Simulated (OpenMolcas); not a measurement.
# Rh⁴⁺ among point charges: CASSCF and CASPT2 levels and susceptibility, part 2 of 2

How does a field of 6 point charges split the states of Rh⁴⁺, and what χT follows?

OpenMolcas 26.06; ANO-RCC-VDZP, DKH2, active space 5 electrons in 5 orbitals (4d), orbitals: per spin and parity. Surroundings: 6 point charges of -1.7 e arranged as an octahedron (Oh), 2.39 Å from the ion. The steps go on from the part before.

### 7 CASPT2: IPEA 0.25, imaginary shift 0.1 (closed shells correlated: 4s 4p)

Contents of a.inp:

```
>>> COPY JOB001 $Project.JobIph
&CASPT2
Multistate=1 1
Frozen=8 6
IPEA=0.25
Imaginary=0.1
MaxIter=60
WThr=0.0 0.3 0.05
PrWF=0.5
NoMix
>>> COPY JOB002 $Project.JobIph
&CASPT2
Multistate=24 1 2 3 4 5 6 7 8 9 10 11 12 13 14 15 16 17 18 19 20 21 22
23 24
NoMult
Frozen=8 6
IPEA=0.25
Imaginary=0.1
MaxIter=60
WThr=0.0 0.3 0.05
PrWF=0.5
NoMix
>>> COPY JOB003 $Project.JobIph
&CASPT2
Multistate=75 1 2 3 4 5 6 7 8 9 10 11 12 13 14 15 16 17 18 19 20 21 22
23 24 25 26 27 28 29 30 31 32 33 34 35 36 37 38 39 40 41 42 43 44 45 46
47 48 49 50 51 52 53 54 55 56 57 58 59 60 61 62 63 64 65 66 67 68 69 70
71 72 73 74 75
NoMult
Frozen=8 6
IPEA=0.25
Imaginary=0.1
MaxIter=60
WThr=0.0 0.3 0.05
PrWF=0.5
NoMix
```

Command:

```sh
$ OMP_NUM_THREADS=1 MOLCAS_MEM=1689 MOLCAS_PROJECT=a pymolcas a.inp > a.log
```

Standard output:

```text
Orbital specifications:
      -----------------------

      Symmetry species                           1   2
                                                ag  au
      Frozen orbitals                            8   6
      Inactive orbitals                          1   3
      Active orbitals                            5   0
      Secondary orbitals                         7  13
      Deleted orbitals                           0   0
      Number of basis functions                 21  22
Type of calculation                        SS-CASPT2
      Fock operator                              state-specific
      IPEA shift                                 0.25
      Real shift                                 0.00
      Imaginary shift                            0.10
      The input orbitals will be transformed to quasi-canonical
Reference energy:       -4785.9960222673
      E2 (Non-variational):      -0.2339238632
      Shift correction:          -0.0000962318
      E2 (Variational):          -0.2340200951
      Total energy:           -4786.2300423624
      Residual norm:              0.0000000879
      Reference weight:           0.95593
      Contributions to the CASPT2 correlation energy
      Active & Virtual Only:         -0.0506551300
      One Inactive Excited:          -0.1193847458
      Two Inactive Excited:          -0.0638839874
::    CASPT2 Root  1     Total energy:  -4786.23004236
Orbital specifications:
      -----------------------

      Symmetry species                           1   2
                                                ag  au
      Frozen orbitals                            8   6
      Inactive orbitals                          1   3
      Active orbitals                            5   0
      Secondary orbitals                         7  13
      Deleted orbitals                           0   0
      Number of basis functions                 21  22
Type of calculation                        SS-CASPT2
      Fock operator                              state-specific
      IPEA shift                                 0.25
      Real shift                                 0.00
      Imaginary shift                            0.10
      The input orbitals will be transformed to quasi-canonical
Reference energy:       -4785.8617067836
      E2 (Non-variational):      -0.2429061068
      Shift correction:          -0.0001048282
      E2 (Variational):          -0.2430109350
      Total energy:           -4786.1047177186
      Residual norm:              0.0000000418
      Reference weight:           0.95391
      Contributions to the CASPT2 correlation energy
      Active & Virtual Only:         -0.0526315361
      One Inactive Excited:          -0.1253780862
      Two Inactive Excited:          -0.0648964845
Reference energy:       -4785.8617067836
      E2 (Non-variational):      -0.2427726998
      Shift correction:          -0.0001047509
      E2 (Variational):          -0.2428774507
      Total energy:           -4786.1045842343
      Residual norm:              0.0000000438
      Reference weight:           0.95395
      Contributions to the CASPT2 correlation energy
      Active & Virtual Only:         -0.0525798422
      One Inactive Excited:          -0.1253163591
      Two Inactive Excited:          -0.0648764985
::    CASPT2 Root  1     Total energy:  -4786.10471772
::    CASPT2 Root  2     Total energy:  -4786.10458423
::    CASPT2 Root  3     Total energy:  -4786.10450732
::    CASPT2 Root  4     Total energy:  -4786.10209982
::    CASPT2 Root  5     Total energy:  -4786.10207501
::    CASPT2 Root  6     Total energy:  -4786.10196312
::    CASPT2 Root  7     Total energy:  -4786.10105988
::    CASPT2 Root  8     Total energy:  -4786.10105138
::    CASPT2 Root  9     Total energy:  -4786.10030558
::    CASPT2 Root 10     Total energy:  -4786.07880503
::    CASPT2 Root 11     Total energy:  -4786.07886195
::    CASPT2 Root 12     Total energy:  -4786.07858897
::    CASPT2 Root 13     Total energy:  -4786.07820526
::    CASPT2 Root 14     Total energy:  -4786.07814273
::    CASPT2 Root 15     Total energy:  -4786.07815250
::    CASPT2 Root 16     Total energy:  -4786.07649655
::    CASPT2 Root 17     Total energy:  -4786.07650721
::    CASPT2 Root 18     Total energy:  -4786.02122247
::    CASPT2 Root 19     Total energy:  -4786.02108474
::    CASPT2 Root 20     Total energy:  -4786.02114355
::    CASPT2 Root 21     Total energy:  -4786.01960545
::    CASPT2 Root 22     Total energy:  -4786.01812708
::    CASPT2 Root 23     Total energy:  -4786.01811656
::    CASPT2 Root 24     Total energy:  -4786.01811684
Orbital specifications:
      -----------------------

      Symmetry species                           1   2
                                                ag  au
      Frozen orbitals                            8   6
      Inactive orbitals                          1   3
      Active orbitals                            5   0
      Secondary orbitals                         7  13
      Deleted orbitals                           0   0
      Number of basis functions                 21  22
Type of calculation                        SS-CASPT2
      Fock operator                              state-specific
      IPEA shift                                 0.25
      Real shift                                 0.00
      Imaginary shift                            0.10
      The input orbitals will be transformed to quasi-canonical
Reference energy:       -4785.8029395765
      E2 (Non-variational):      -0.2424120051
      Shift correction:          -0.0001025537
      E2 (Variational):          -0.2425145587
      Total energy:           -4786.0454541353
      Residual norm:              0.0000008649
      Reference weight:           0.95417
      Contributions to the CASPT2 correlation energy
      Active & Virtual Only:         -0.0481706387
      One Inactive Excited:          -0.1344856480
      Two Inactive Excited:          -0.0597557184
Reference energy:       -4785.8029395765
      E2 (Non-variational):      -0.2424736970
      Shift correction:          -0.0001026486
      E2 (Variational):          -0.2425763456
      Total energy:           -4786.0455159221
      Residual norm:              0.0000008646
      Reference weight:           0.95415
      Contributions to the CASPT2 correlation energy
      Active & Virtual Only:         -0.0481942152
      One Inactive Excited:          -0.1345140026
      Two Inactive Excited:          -0.0597654791
::    CASPT2 Root  1     Total energy:  -4786.04545414
::    CASPT2 Root  2     Total energy:  -4786.04551592
::    CASPT2 Root  3     Total energy:  -4786.04553141
::    CASPT2 Root  4     Total energy:  -4786.04405861
::    CASPT2 Root  5     Total energy:  -4786.04313563
::    CASPT2 Root  6     Total energy:  -4786.04313664
::    CASPT2 Root  7     Total energy:  -4786.04315497
::    CASPT2 Root  8     Total energy:  -4786.04278591
::    CASPT2 Root  9     Total energy:  -4786.04237805
::    CASPT2 Root 10     Total energy:  -4786.04250454
::    CASPT2 Root 11     Total energy:  -4786.04149357
::    CASPT2 Root 12     Total energy:  -4786.04138096
::    CASPT2 Root 13     Total energy:  -4786.04013073
::    CASPT2 Root 14     Total energy:  -4786.03203699
::    CASPT2 Root 15     Total energy:  -4786.03205930
::    CASPT2 Root 16     Total energy:  -4786.03228846
::    CASPT2 Root 17     Total energy:  -4786.02799219
::    CASPT2 Root 18     Total energy:  -4786.02792264
::    CASPT2 Root 19     Total energy:  -4786.02153132
::    CASPT2 Root 20     Total energy:  -4786.02144792
::    CASPT2 Root 21     Total energy:  -4786.02156906
::    CASPT2 Root 22     Total energy:  -4786.01609539
::    CASPT2 Root 23     Total energy:  -4786.01576253
::    CASPT2 Root 24     Total energy:  -4786.01543009
::    CASPT2 Root 25     Total energy:  -4786.01574042
::    CASPT2 Root 26     Total energy:  -4786.00415234
::    CASPT2 Root 27     Total energy:  -4786.00427325
::    CASPT2 Root 28     Total energy:  -4786.00414984
::    CASPT2 Root 29     Total energy:  -4786.00356939
::    CASPT2 Root 30     Total energy:  -4786.00350753
```

This run: 5.8 s of run time, 1 thread, shared host.

SS-CASPT2: lowest energy less the reference's lowest, -0.2340 hartree; reference weights 0.946 to 0.956.

Spin-free states, with their symmetry labels:

```
state  degeneracy  E (cm-1)  free-ion L (%)
  6A1           1         0         S (100)
  4T1           3     27531          G (87)
  4T2           3     28092          G (99)
   4E           2     28309         G (100)
  4A1           1     28474         G (100)
  4T1           3     33204          P (87)
  4T2           3     33333          D (98)
   4E           2     33698         D (100)
  2T2           3     40502          I (87)
  2A2           1     40819          I (92)
  2T1           3     41020          I (94)
  2T2           3     41148          I (96)
   2E           2     41394          I (99)
  2A1           1     41681         I (100)
  2T2           3     43437          D (61)
   2E           2     44353          D (89)
  2T1           3     45766          F (88)
  4T1           3     45847         F (100)
  4A2           1     46186         F (100)
  4T2           3     46512          F (97)
  2A2           1     46956          F (92)
  2T2           3     47055          F (48)
  2T1           3     49568          H (83)
   2E           2     49712          H (51)
```

With spin-orbit coupling:

```json
{"E (cm-1)": "0", "Degeneracy": "2", "Label": "Γ7", "2S+1": "6", "g": "3.33 3.33 3.33"}
{"E (cm-1)": "0", "Degeneracy": "4", "Label": "Γ8", "2S+1": "6", "g": ""}
{"E (cm-1)": "26850", "Degeneracy": "2", "Label": "Γ7", "2S+1": "4", "g": "2.15 2.15 2.15"}
{"E (cm-1)": "27280", "Degeneracy": "4", "Label": "Γ8", "2S+1": "4", "g": ""}
{"E (cm-1)": "27360", "Degeneracy": "4", "Label": "Γ8", "2S+1": "4", "g": ""}
{"E (cm-1)": "27640", "Degeneracy": "2", "Label": "Γ7", "2S+1": "4", "g": "2.06 2.06 2.06"}
{"E (cm-1)": "27690", "Degeneracy": "2", "Label": "Γ6", "2S+1": "4", "g": "1.82 1.82 1.82"}
{"E (cm-1)": "27950", "Degeneracy": "4", "Label": "Γ8", "2S+1": "4", "g": ""}
{"E (cm-1)": "28200", "Degeneracy": "2", "Label": "Γ6", "2S+1": "4", "g": "4.60 4.60 4.60"}
{"E (cm-1)": "28250", "Degeneracy": "4", "Label": "Γ8", "2S+1": "4", "g": ""}
{"E (cm-1)": "28260", "Degeneracy": "2", "Label": "Γ7", "2S+1": "4", "g": "2.63 2.63 2.63"}
{"E (cm-1)": "28270", "Degeneracy": "4", "Label": "Γ8", "2S+1": "4", "g": ""}
{"E (cm-1)": "28410", "Degeneracy": "2", "Label": "Γ6", "2S+1": "4", "g": "0.07 0.07 0.07"}
{"E (cm-1)": "28530", "Degeneracy": "4", "Label": "Γ8", "2S+1": "4", "g": ""}
{"E (cm-1)": "30790", "Degeneracy": "4", "Label": "Γ8", "2S+1": "4", "g": ""}
{"E (cm-1)": "31180", "Degeneracy": "2", "Label": "Γ7", "2S+1": "4", "g": "2.40 2.40 2.40"}
{"E (cm-1)": "31490", "Degeneracy": "4", "Label": "Γ8", "2S+1": "4", "g": ""}
{"E (cm-1)": "32460", "Degeneracy": "2", "Label": "Γ6", "2S+1": "4", "g": "1.36 1.36 1.36"}
{"E (cm-1)": "33080", "Degeneracy": "2", "Label": "Γ6", "2S+1": "4", "g": "2.84 2.84 2.84"}
{"E (cm-1)": "33330", "Degeneracy": "4", "Label": "Γ8", "2S+1": "4", "g": ""}
{"E (cm-1)": "33700", "Degeneracy": "2", "Label": "Γ7", "2S+1": "4", "g": "4.13 4.13 4.13"}
{"E (cm-1)": "34880", "Degeneracy": "2", "Label": "Γ6", "2S+1": "4", "g": "0.87 0.87 0.87"}
{"E (cm-1)": "35240", "Degeneracy": "4", "Label": "Γ8", "2S+1": "4", "g": ""}
{"E (cm-1)": "35560", "Degeneracy": "2", "Label": "Γ7", "2S+1": "4", "g": "2.31 2.31 2.31"}
```

Powder χT (cm³ K/mol): 4.36 at 2 K, 4.36 at 5 K, 4.36 at 10 K, 4.36 at 20 K, 4.36 at 50 K, 4.36 at 100 K, 4.36 at 150 K, 4.36 at 200 K, 4.36 at 250 K, 4.36 at 300 K.

A ligand-field fit to the states below 45000 cm-1 gives 10Dq = 2062 cm-1, B = 776 cm-1 and C = 3911 cm-1 (C/B = 5.04), with a deviation of 773 cm-1.

### 8 The methods side by side

A. CASSCF
B. SS-CASPT2, IPEA 0.25, imaginary shift 0.1 (closed shells correlated: 4s 4p)

```
method  ground state  first gap with spin-orbit (cm-1)  χT at 300 K
     A           6A1                               0.1         4.37
     B           6A1                               0.1         4.36
```

### 9 Results

The summary covers parts 1 to 2.

| quantity | value |
| --- | --- |
| method | SS-CASPT2, IPEA 0.25, imaginary shift 0.1 (closed shells correlated: 4s 4p) |
| spin-free ground state | 6A1, 1-fold in its orbital part |
| lowest level | 2-fold Γ7, g = 3.33, 3.33, 3.33 |
| next level | 0.1 cm⁻¹ |
| χT at 300 K | 4.36 cm³ K/mol |
| effective moment at 300 K | 5.91 μB |

Cost by method:

```
                                              method  time of its own steps  time with the reference
                                           A. CASSCF                   22 s                     22 s
B. SS-CASPT2, IPEA 0.25, imaginary shift 0.1, +4s 4p                  5.8 s                     27 s
```

Times are of one thread on a shared host.

What this shows: The spin-free ground state (6A1) comes to 100 % from free-ion S terms and keeps the highest spin of the shell. χT at 300 K is 4.36, against 4.39 cm³ K/mol for the spin alone, as a half-filled shell (L = 0) has no orbital moment. An active space of the d shell alone favours high spin; real ions in strong fields can be low spin. A ligand-field fit to the states below 45000 cm-1 gives 10Dq = 2062 cm-1, B = 776 cm-1 and C = 3911 cm-1 (C/B = 5.04), with a deviation of 773 cm-1. CASPT2 does not keep the components of a term degenerate, and the means are used. The field of point charges can differ much from that of real complexes. With metal d orbitals alone active, the gaps between spin states are rough; where two lie within a few thousand cm-1, their order is open. This is an electrostatic model: the charges have no orbitals.

Of two timed runs behind this, the shorter needed 5.8 s of wall time and the longer 22 s, on one thread (processor not recorded).
